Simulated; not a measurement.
# TiSi₂: an internal coordinate against the cell

Aim: map the energy of TiSi₂ (Immm, No. 71; 3 atoms in the cell) over two coordinates, and find its wells, ridges and stiffness.

Computed with an electronic-structure code (DFT PBEsol, scalar-relativistic, plane waves, PAW, unless a step's input says otherwise).

3 further runs of the same task are left out: 1 that didn't finish, 2 set aside as unsound or not needed. Runs told in other sessions of the task aren't counted.

### 1 Starting point

Symmetry: Immm, No. 71, orthorhombic system. Conventional cell: a = 2.946 Å, b = 3.424 Å, c = 8.424 Å, α = 90.00°, β = 90.00°, γ = 90.00°. Around Ti (site symmetry mmm) lie 10 Si at 2.67 to 2.78 Å and 2 Ti at 2.95 Å. Around Si (site symmetry mm2) lie 7 Si at 2.63 to 2.95 Å and 5 Ti at 2.67 to 2.78 Å.

Coordinates:

```xyz
3
Lattice="-1.4729 1.7121 4.2121 1.4729 -1.7121 4.2121 1.4729 1.7121 -4.2121" Properties=species:S:1:pos:R:3 pbc="T T T"
Ti    0.0000    0.0000    0.0000
Si    0.0000    0.0000    2.7793
Si    0.0000    0.0000    5.6448
```

Source of the structure: the Materials Project (structure only).

### 2 A first look at the start

Input file input.yaml:

```yaml
crystal:
  lattice:
    - [-1.472872, 1.71213, 4.212083]
    - [1.472872, -1.71213, 4.212083]
    - [1.472872, 1.71213, -4.212083]
  atoms:
    - { symbol: Ti, position: [0.0, 0.0, 0.0] }
    - { symbol: Si, position: [0.329922, 0.329922, 0.0] }
    - { symbol: Si, position: [0.670078, 0.670078, 0.0] }
basis:
  ecutwfc: 520.0
kpoints:
  mp_grid: { grid: [8, 8, 8] }
hamiltonian:
  xc: pbesol
  pseudopotentials: { kind: paw, paw: { folder: soft_1 } }
scf:
  occupations: { method: gaussian, width: 0.1 }
output:
  forces: true
  stress: true
  eigenvalues: true
```

Launch:

```sh
dft run input.yaml --threads 2 --pin off --max-ram 4096MiB --backend cpu --events-out ev --progress --plain --runs-dir out
```

Standard output, cut to the lines that bear on the results:

```text
[...]
SCF converged after 6 iterations
Free energy (F): -3718.377561 eV
[...]
E sigma→0 (E₀):  -3718.373881 eV
Entropy (-TS):   -0.007359 eV (-2.453 meV/atom)
Fermi energy:    12.302899 eV
[...]
--- Forces (eV/Å), atoms counted from 1 ---
  atom   1  Ti     0.00000000     0.00000000     0.00000000
  atom   2  Si     0.00000000     0.00000000     0.01786509
  atom   3  Si    -0.00000000     0.00000000    -0.01786509
[...]
--- Stress (GPa, compression-positive) ---
       -2.033638      -0.000000       0.000000
       -0.000000      -4.064897      -0.000000
        0.000000      -0.000000      -4.729596
  P = ⅓ Tr σ = -3.6094 GPa (-36.094 kbar)
--- Band table (eV; the first three rows and the last of 95) ---
  k-point 0: bands = ["-43.7152", "-20.1549", "-20.1412", "-19.8864", "-0.2588", "7.5383", "8.1588", "10.1437", "11.6488", "13.0444", "14.3333", "14.6870", "15.4213", "16.0659"]
[...]
```

Wall time 4 s (2 threads of Arm Neoverse N1, shared host); peak memory 0.36 GiB.

From the probe: pressure -3.6 GPa, largest force 0.02 eV/Å, gap on this mesh none (metal). The gap decides the next run's mesh: 18×18×18 points.

### 3 Full relaxation

input.yaml: that of step 2 with these lines changed.

```diff
@@ -12,3 +12,3 @@
 kpoints:
-  mp_grid: { grid: [8, 8, 8] }
+  mp_grid: { grid: [18, 18, 18] }
 hamiltonian:
@@ -22 +22,10 @@
   eigenvalues: true
+  write_density: true
+  write_potential: true
+  elf: true
+  volumetric_format: npy
+relax:
+  adjacent_minimum: "off"
+  f_tol: 0.005
+  max_steps: 80
+  cell: { stress_tol: 0.05 }
```

Launch:

```sh
dft run input.yaml --threads 2 --pin off --max-ram 4096MiB --backend cpu --events-out ev --progress --plain --runs-dir out
```

Standard output:

```text
Warning: <dir> the record states the generating functional pbe (its physics header spells it `PBE`), which answers neither for hamiltonian.xc's functional nor for the pbesol family's — results may be inconsistent (PPs are generated against a specific XC)
Warning: <dir> the record states the generating functional pbe (its physics header spells it `PBE`), which answers neither for hamiltonian.xc's functional nor for the pbesol family's — results may be inconsistent (PPs are generated against a specific XC)
Warning: RAYON_NUM_THREADS=2 ignored (pool sized by the plan → 2); use --threads N
Engine: dft, aarch64-unknown-linux-gnu
Pseudopotentials: kind: paw
Pseudopotential: Ti, paw, valence charge 12, recommended cutoff 420 eV (normal), <dir>
Pseudopotential: Si, paw, valence charge 4, recommended cutoff 420 eV (normal), <dir>
Functional definition: PBEsol
  exchange = pbesol_x
  correlation = pbesol_c
Crystal: 3 atoms, lattice volume = 42.487 Å³
Basis set: ecut = 520 eV, 1145 PW (Γ), exchange–correlation on 72×72×72 points (8 copies of the dense FFT grid, shifted against one another)
Bands: 14, of which v1, the nominal top of the filled ones, is band 10 counted from 1 (9 counted from 0)
Symmetry: 8 space group operations
Space group: Immm (ITA 71), of the structure as read, at distance tolerance 3.5e-5 Å
k-points: 865 of 5832
Non-local potential: Ti, projectors of the file, l = 0: 3, l = 1: 2, l = 2: 3, l = 3: 1
Non-local potential: Si, projectors of the file, l = 0: 2, l = 1: 2, l = 2: 1
PAW form: soft (Blöchl's): semilocal exchange-correlation on the pseudo side does not see the compensation charge
PAW frozen core: Ti, regenerated for the run's functional, and the local potential with it (the file was generated under x = pbe(κ = 0.804, μ = 0.2195149727645171), c = pbe(β = 0.06672455060314922))
PAW frozen core: Si, regenerated for the run's functional, and the local potential with it (the file was generated under x = pbe(κ = 0.804, μ = 0.2195149727645171), c = pbe(β = 0.06672455060314922))
PAW one-centre angular grid: Ti, 590 points (default); XC on 64 Gauss nodes
PAW one-centre angular grid: Si, 110 points (default); XC on 64 Gauss nodes
Initial density: superposition of atomic densities (chi_scale 0.1, normalization cell, long waves kept (reshape's long-wave potential 0.00 eV rms))
Initial wavefunctions: pseudopotential atomic-orbital guess
Functional: x = pbesol(κ = 0.804, μ = 0.12345679012345678), c = pbesol(β = 0.046)
SCF iter   1: F=—  HF=-3718.791049 eV  |F-HF|=—  |Δ(HF+E_count)|=         —  Δρ=3.77e-2  dr2=1.33e0  ethr=3.10e-3  ⟨swp⟩=5.3  Hψ=68471  notcnv=0
preconditioner: auto → Kerker (q_TF=auto, 2.406 Å⁻¹)  [metal: Δε(μ)=0.002 eV  Ē_g=6.505 eV  σ=0.100 eV  W_gap=0.01  n_scr=10 (ndim 8)  ℏωp=19.7 eV  f_vac=0.000  D(μ)=1.22/eV (n_scr^D=10)]
SCF iter   2: F=—  HF=-3718.530970 eV  |F-HF|=—  |Δ(HF+E_count)|=   2.60e-1  Δρ=2.43e-2  dr2=3.75e-1  ethr=3.10e-3  ⟨swp⟩=2.0  Hψ=21903  notcnv=0  defer=214
SCF iter   3: F=—  HF=-3718.415570 eV  |F-HF|=—  |Δ(HF+E_count)|=   1.15e-1  Δρ=1.43e-2  dr2=1.45e-1  ethr=1.88e-3  ⟨swp⟩=2.5  Hψ=22365  notcnv=0  defer=214
SCF iter   4: F=—  HF=-3718.389063 eV  |F-HF|=—  |Δ(HF+E_count)|=   2.65e-2  Δρ=1.65e-3  dr2=9.70e-4  ethr=7.25e-4  ⟨swp⟩=2.2  Hψ=18264  notcnv=0  defer=216
SCF iter   5: F=—  HF=-3718.388835 eV  |F-HF|=—  |Δ(HF+E_count)|=   2.28e-4  Δρ=4.29e-4  dr2=1.00e-4  ethr=4.85e-6  ⟨swp⟩=2.1  Hψ=21224  notcnv=0  defer=212
SCF iter   6: F=—  HF=-3718.388820 eV  |F-HF|=—  |Δ(HF+E_count)|=   1.47e-5  Δρ=5.83e-5  dr2=1.07e-6  ethr=5.01e-7  ⟨swp⟩=2.1  Hψ=14205  notcnv=0  defer=212
SCF iter   7: F=—  HF=-3718.388819 eV  |F-HF|=—  |Δ(HF+E_count)|=   1.55e-6  Δρ=1.10e-5  dr2=5.85e-8  ethr=5.00e-10  ⟨swp⟩=9.9  Hψ=85862  notcnv=0
SCF iter   8: F=-3718.388819 eV  HF=-3718.388819 eV  |F-HF|=2.93e-10  |Δ(HF+E_count)|=   9.27e-9  Δρ=1.35e-6  dr2=5.52e-10  ethr=2.92e-10  ⟨swp⟩=5.1  Hψ=62212  notcnv=0
SCF 1 converged in 8 iterations: F = -3718.388819 eV  dr2 = 5.52e-10
relax step   1: F+E_penalty+E_count = -3718.38881859 eV  Δ(F+E_penalty+E_count) = +0.000e0 eV  max|allowed force component| = 5.872e-2 eV/Å  Δτ_max = 0.0000 Å  P = -3.678 GPa  Ω = 42.487 Å³  (8 SCF iters, dr2 threshold 1.00e-7 eV, accepted)
Crystal: 3 atoms, lattice volume = 41.295 Å³
Basis set: ecut = 520 eV, 1121 PW (Γ), exchange–correlation on 72×72×72 points (8 copies of the dense FFT grid, shifted against one another)
Initial density: handed on by an earlier stage of this run
Initial wavefunctions: those handed on with the density
iter 1 solved again at ethr=1.27e-5 eV; its pass at ethr=3.10e-3 eV (dr2=2.54e-3 eV) is discarded
SCF iter   1: F=—  HF=-3718.402794 eV  |F-HF|=—  |Δ(HF+E_count)|=         —  Δρ=1.74e-3  dr2=2.80e-3  ethr=1.27e-5  ⟨swp⟩=1.0  Hψ=78787  notcnv=0
preconditioner: auto → Kerker (q_TF=auto, 2.418 Å⁻¹)  [metal: Δε(μ)=0.001 eV  Ē_g=6.731 eV  σ=0.100 eV  W_gap=0.01  n_scr=10 (ndim 8)  ℏωp=20.0 eV  f_vac=0.000  D(μ)=1.37/eV (n_scr^D=10)]
SCF iter   2: F=—  HF=-3718.402373 eV  |F-HF|=—  |Δ(HF+E_count)|=   4.21e-4  Δρ=8.76e-4  dr2=5.16e-4  ethr=1.27e-5  ⟨swp⟩=1.8  Hψ=13292  notcnv=0
SCF iter   3: F=—  HF=-3718.402206 eV  |F-HF|=—  |Δ(HF+E_count)|=   1.68e-4  Δρ=4.71e-4  dr2=1.94e-4  ethr=2.58e-6  ⟨swp⟩=2.9  Hψ=19782  notcnv=0
SCF iter   4: F=—  HF=-3718.402160 eV  |F-HF|=—  |Δ(HF+E_count)|=   4.56e-5  Δρ=8.12e-5  dr2=2.91e-6  ethr=9.72e-7  ⟨swp⟩=2.2  Hψ=16032  notcnv=0
SCF iter   5: F=-3718.402160 eV  HF=-3718.402160 eV  |F-HF|=7.54e-9  |Δ(HF+E_count)|=   1.37e-9  Δρ=1.00e-5  dr2=3.33e-8  ethr=1.50e-9  ⟨swp⟩=9.9  Hψ=85501  notcnv=0
SCF 2 converged in 5 iterations: F = -3718.402160 eV  dr2 = 3.33e-8
relax step   2: F+E_penalty+E_count = -3718.40215994 eV  Δ(F+E_penalty+E_count) = -1.334e-2 eV  max|allowed force component| = 3.813e-2 eV/Å  Δτ_max = 0.0067 Å  P = +0.504 GPa  Ω = 41.295 Å³  energy of the carried Pulay correction = +1.519e-4 eV  (5 SCF iters, dr2 threshold 3.00e-7 eV, accepted)
Crystal: 3 atoms, lattice volume = 41.432 Å³
Basis set: ecut = 520 eV, 1129 PW (Γ), exchange–correlation on 72×72×72 points (8 copies of the dense FFT grid, shifted against one another)
iter 1 solved again at ethr=4.53e-7 eV; its pass at ethr=3.10e-3 eV (dr2=9.07e-5 eV) is discarded
SCF iter   1: F=—  HF=-3718.402528 eV  |F-HF|=—  |Δ(HF+E_count)|=         —  Δρ=3.09e-4  dr2=8.69e-5  ethr=4.53e-7  ⟨swp⟩=2.0  Hψ=76161  notcnv=0
preconditioner: auto → Kerker (q_TF=auto, 2.416 Å⁻¹)  [metal: Δε(μ)=0.001 eV  Ē_g=6.724 eV  σ=0.100 eV  W_gap=0.00  n_scr=10 (ndim 8)  ℏωp=20.0 eV  f_vac=0.000  D(μ)=1.38/eV (n_scr^D=10)]
SCF iter   2: F=—  HF=-3718.402513 eV  |F-HF|=—  |Δ(HF+E_count)|=   1.49e-5  Δρ=1.63e-4  dr2=1.88e-5  ethr=4.35e-7  ⟨swp⟩=1.8  Hψ=13351  notcnv=0
SCF iter   3: F=—  HF=-3718.402507 eV  |F-HF|=—  |Δ(HF+E_count)|=   5.73e-6  Δρ=9.23e-5  dr2=7.41e-6  ethr=9.42e-8  ⟨swp⟩=2.8  Hψ=19678  notcnv=0
SCF iter   4: F=-3718.402505 eV  HF=-3718.402505 eV  |F-HF|=3.67e-8  |Δ(HF+E_count)|=   1.67e-6  Δρ=1.62e-5  dr2=9.56e-8  ethr=1.50e-9  ⟨swp⟩=6.6  Hψ=71629  notcnv=0
SCF 3 converged in 4 iterations: F = -3718.402505 eV  dr2 = 9.56e-8
relax step   3: F+E_penalty+E_count = -3718.40250534 eV  Δ(F+E_penalty+E_count) = -3.454e-4 eV  max|allowed force component| = 5.991e-3 eV/Å  Δτ_max = 0.0023 Å  P = -0.032 GPa  Ω = 41.432 Å³  energy of the carried Pulay correction = +1.343e-4 eV  (4 SCF iters, dr2 threshold 3.00e-7 eV, accepted)
Crystal: 3 atoms, lattice volume = 41.427 Å³
iter 1 solved again at ethr=1.29e-8 eV; its pass at ethr=3.10e-3 eV (dr2=2.57e-6 eV) is discarded
SCF iter   1: F=—  HF=-3718.402517 eV  |F-HF|=—  |Δ(HF+E_count)|=         —  Δρ=5.98e-5  dr2=2.66e-6  ethr=1.29e-8  ⟨swp⟩=2.0  Hψ=74234  notcnv=0
preconditioner: auto → Kerker (q_TF=auto, 2.416 Å⁻¹)  [metal: Δε(μ)=0.002 eV  Ē_g=6.723 eV  σ=0.100 eV  W_gap=0.01  n_scr=10 (ndim 8)  ℏωp=20.0 eV  f_vac=0.000  D(μ)=1.38/eV (n_scr^D=10)]
SCF iter   2: F=—  HF=-3718.402516 eV  |F-HF|=—  |Δ(HF+E_count)|=   1.43e-6  Δρ=3.26e-5  dr2=4.93e-7  ethr=1.29e-8  ⟨swp⟩=1.9  Hψ=13698  notcnv=0
SCF iter   3: F=—  HF=-3718.402515 eV  |F-HF|=—  |Δ(HF+E_count)|=   1.09e-7  Δρ=1.55e-5  dr2=1.80e-7  ethr=2.47e-9  ⟨swp⟩=2.7  Hψ=19100  notcnv=0
SCF iter   4: F=-3718.402515 eV  HF=-3718.402515 eV  |F-HF|=7.84e-10  |Δ(HF+E_count)|=   4.16e-8  Δρ=2.42e-6  dr2=1.76e-9  ethr=8.87e-11  ⟨swp⟩=5.7  Hψ=64185  notcnv=0
SCF 4 converged in 4 iterations: F = -3718.402515 eV  dr2 = 1.76e-9
relax step   4: F+E_penalty+E_count = -3718.40251544 eV  Δ(F+E_penalty+E_count) = -1.011e-5 eV  max|allowed force component| = 4.533e-3 eV/Å  Δτ_max = 0.0004 Å  P = -0.014 GPa  Ω = 41.427 Å³  energy of the carried Pulay correction = +1.349e-4 eV  (4 SCF iters, dr2 threshold 1.77e-8 eV, accepted)
Initial wavefunctions: pseudopotential atomic-orbital guess (no wavefunctions were taken with the density)
iter 1 solved again at ethr=8.08e-8 eV; its pass at ethr=3.10e-3 eV (dr2=1.62e-5 eV) is discarded
SCF iter   1: F=—  HF=-3718.402385 eV  |F-HF|=—  |Δ(HF+E_count)|=         —  Δρ=1.46e-5  dr2=7.96e-9  ethr=8.08e-8  ⟨swp⟩=2.9  Hψ=101519  notcnv=0
SCF iter   2: F=—  HF=-3718.402384 eV  |F-HF|=—  |Δ(HF+E_count)|=   1.73e-6  Δρ=7.82e-6  dr2=3.01e-9  ethr=3.98e-11  ⟨swp⟩=2.3  Hψ=19326  notcnv=0
SCF iter   3: F=—  HF=-3718.402384 eV  |F-HF|=—  |Δ(HF+E_count)|=   6.30e-9  Δρ=1.60e-6  dr2=1.41e-9  ethr=1.51e-11  ⟨swp⟩=2.9  Hψ=20775  notcnv=0
SCF iter   4: F=-3718.402384 eV  HF=-3718.402384 eV  |F-HF|=5.46e-12  |Δ(HF+E_count)|=  2.36e-10  Δρ=2.51e-7  dr2=2.19e-11  ethr=1.00e-12  ⟨swp⟩=4.2  Hψ=53880  notcnv=0
SCF 5 converged in 4 iterations: F = -3718.402384 eV  dr2 = 2.19e-11
relax step   5: F+E_penalty+E_count = -3718.40238367 eV  Δ(F+E_penalty+E_count) = +1.318e-4 eV  max|allowed force component| = 4.529e-3 eV/Å  Δτ_max = 0.0000 Å  P = -0.014 GPa  Ω = 41.427 Å³  stress off target by 2.55e-2 GPa  SCF on the basis re-selected at this cell (its energy is not comparable with the rows above)  (4 SCF iters)
basis re-selected at this cell: Δ(F+E_penalty+E_count) = +1.318e-4 eV, ΔP = -0.000 GPa vs the last step (what re-selecting the basis moved, of the pressure what is left beyond the Pulay correction that the steps carried, after the strain that the cell walked since its last selection, with what the two solves' SCF thresholds leave and, on support functions, any second-order correction that the steps lacked; it is no measure of the basis error at this ecutwfc). This SCF's stress stands 2.55e-2 GPa from its target on what of the cell is left free (relax.cell.stress_tol is 5.00e-2 GPa) and its largest allowed force component is 4.53e-3 eV/Å (relax.f_tol is 5.00e-3 eV/Å): within both
SCF converged after 4 iterations
Free energy (F): -3718.402384 eV
Harris-Foulkes:  -3718.402384 eV  (|F-HF|=5.46e-12)
Internal energy: -3718.395501 eV  (E = F + TS)
E sigma→0 (E₀):  -3718.398942 eV
Entropy (-TS):   -0.006883 eV (-2.294 meV/atom)
Fermi energy:    12.627661 eV
--- Per-component energies (eV) ---
  E_band       = -103.442038
  E_kinetic    = 368.162791
  E_local      = -1066.792803  (includes V_loc(G=0)·N_el)
  E_nonlocal   = 106.838188
  E_hartree    = 455.263057
  E_xc         = -231.097885
  E_vxc        = -245.887220  (∫ρ·V_xc dr)
  E_paw        = -2012.379239  (= ΣΔE_a)
  E_vpaw       = -176.289023  (= ΣTr[D̂ρ^β])
  E_aug_tail   = -0.000003  (compensation charges beyond the density's cutoff)
  E_ewald      = -1338.592113
  E_core_change = 0.202506  (= ΣΔE_core)
  E_smearing   = -0.006883  (= −TS)
  E_closure    = -0.000000  (closes the sum)
  Σ components = -3718.402384   (vs F -3718.402384, Δ=0.00e0)
--- Forces (eV/Å), atoms counted from 1 ---
  atom   1  Ti     0.00000000     0.00000000     0.00000000
  atom   2  Si     0.00000000     0.00000000    -0.00452950
  atom   3  Si     0.00000000     0.00000000     0.00452950
  max |Σ_I F_I| component: 0.00e0 eV/Å
--- Stress (GPa, compression-positive) ---
        0.002050       0.000000       0.000000
        0.000000      -0.025517       0.000000
        0.000000       0.000000      -0.020009
  P = ⅓ Tr σ = -0.0145 GPa (-0.145 kbar)
--- Band table (eV; the first three rows and the last of 865) ---
  k-point 0: bands = ["-43.2612", "-19.7138", "-19.6914", "-19.4356", "-0.0466", "7.8009", "8.6032", "10.5218", "11.9857", "13.3606", "14.8277", "15.1069", "15.9050", "16.5916"]
  k-point 1: bands = ["-43.2598", "-19.7121", "-19.6935", "-19.4466", "0.0477", "7.8812", "8.5556", "10.4314", "11.9767", "13.0979", "14.6664", "14.9586", "16.2052", "16.5643"]
  k-point 2: bands = ["-43.2557", "-19.7073", "-19.6994", "-19.4781", "0.3281", "8.1057", "8.4180", "10.2040", "11.9541", "12.5169", "13.8988", "15.1446", "16.4852", "16.5725"]
  k-point 864: bands = ["-43.2610", "-19.7261", "-19.6923", "-19.4361", "1.1538", "3.7125", "11.3409", "11.4301", "12.2797", "13.1453", "14.6490", "15.0897", "15.1664", "16.5385"]
--- Relaxed structure (4 steps of the walk, 4 accepted, 1 SCFs on fresh bases) ---
  F+E_penalty+E_count = -3718.40238367 eV   max|allowed force component| = 4.529e-3 eV/Å   (the final SCF, on the basis selected at the relaxed cell)
  cell:  # Å, volume = 41.4269 Å³
    - [-1.467036643898871, 1.6941809678567092, 4.166987177540964]
    - [1.467036643898871, -1.6941809678567092, 4.166987177540964]
    - [1.467036643898871, 1.6941809678567092, -4.166987177540964]
  atoms:
    - { symbol: Ti, position: [-1.9305213818534166e-20, -1.930521381853424e-20, -7.481890963714888e-35] }
    - { symbol: Si, position: [0.3303876380796853, 0.3303876380796853, -1.7615439551180524e-34] }
    - { symbol: Si, position: [0.6696123619203146, 0.6696123619203146, 3.745165580730319e-35] }
```

Wall time 3.7 min (2 threads of Arm Neoverse N1, shared host); peak memory 0.94 GiB.

Step by step:

```csv
step,E - E(step 1) (eV/cell),largest force component (eV/Å),pressure (GPa),volume (Å³)
1,0.0000,0.0587,-3.68,42.49
2,-0.0133,0.0381,0.50,41.30
3,-0.0137,0.0060,-0.03,41.43
4,-0.0137,0.0045,-0.01,41.43
5,-0.0136,0.0045,-0.01,41.43
```

Step 1 is the start. Step 5 repeats the geometry before it on a plane-wave basis chosen anew for that cell, so its energy need not be comparable with the rows above.

Lengths and angles in the start's conventional setting:

|  | before | after | change |
| --- | --- | --- | --- |
| a (Å) | 2.946 | 2.934 | -0.4 % |
| b (Å) | 3.424 | 3.388 | -1.0 % |
| c (Å) | 8.424 | 8.334 | -1.1 % |
| volume (Å³/atom) | 14.16 | 13.81 | -2.5 % |
| shortest distance (Å) | 2.629 | 2.611 | -0.7 % |
| space group (0.01 Å) | Immm | Immm | same |

The run keeps the 8 symmetry operations of the start, so it could not have lowered the symmetry.

The maps below are laid out on this run's own conventional cell (a, b, c = 2.934, 3.388, 8.334 Å).

Density in a lattice plane of the grid's cell (edges 2.93 and 8.33 Å, at 0.000 of the third edge), which holds Ti and Si.

Ten even steps from ' ' (0.16 e/Å³) to '@' (12.19 e/Å³):
```
++--          --
                
                
                
                
                
                
                
                
                
                
                
                
                
                
                
                
                
++--          --
@@**..      ..**
```
Columns run along the first of these edges and rows up along the second, over one cell in 8 and 20 even steps from the bottom left corner. Atoms in the plane (fractional): Ti at (0.00, 0.00), Si at (0.00, 0.33), Si at (0.00, 0.67).

ELF in the same plane.

Ten even steps from ' ' (0.11) to '@' (0.74):
```
@@@@--..==..--@@
==..  ::++::  ..
::::::------::::
@@%%++::..::++%%
%%%%**::  ::**%%
++--++==::==++--
**==##%%**%%##==
++##@@%%##%%@@##
######**++**####
++++==========++
######**++**####
++##@@%%##%%@@##
**==##%%**%%##==
++--++==::==++--
%%%%**::  ::**%%
@@%%++::..::++%%
::::::------::::
==..  ::++::  ..
@@@@--..==..--@@
**@@**..--..**@@
```
Columns run along the first of these edges and rows up along the second, over one cell in 8 and 20 even steps from the bottom left corner. Atoms in the plane (fractional): Ti at (0.00, 0.00), Si at (0.00, 0.33), Si at (0.00, 0.67).

Both are smooth fields of the valence electrons: close to the nuclei they are not physical.

The highest ELF values outside the cores: 0.78 beside Si, off the lines to its neighbours, 1.0 Å from Si; 0.77 on the Si–Ti line, 1.0 Å from Si.

(Part 1 of 3 ends here.)
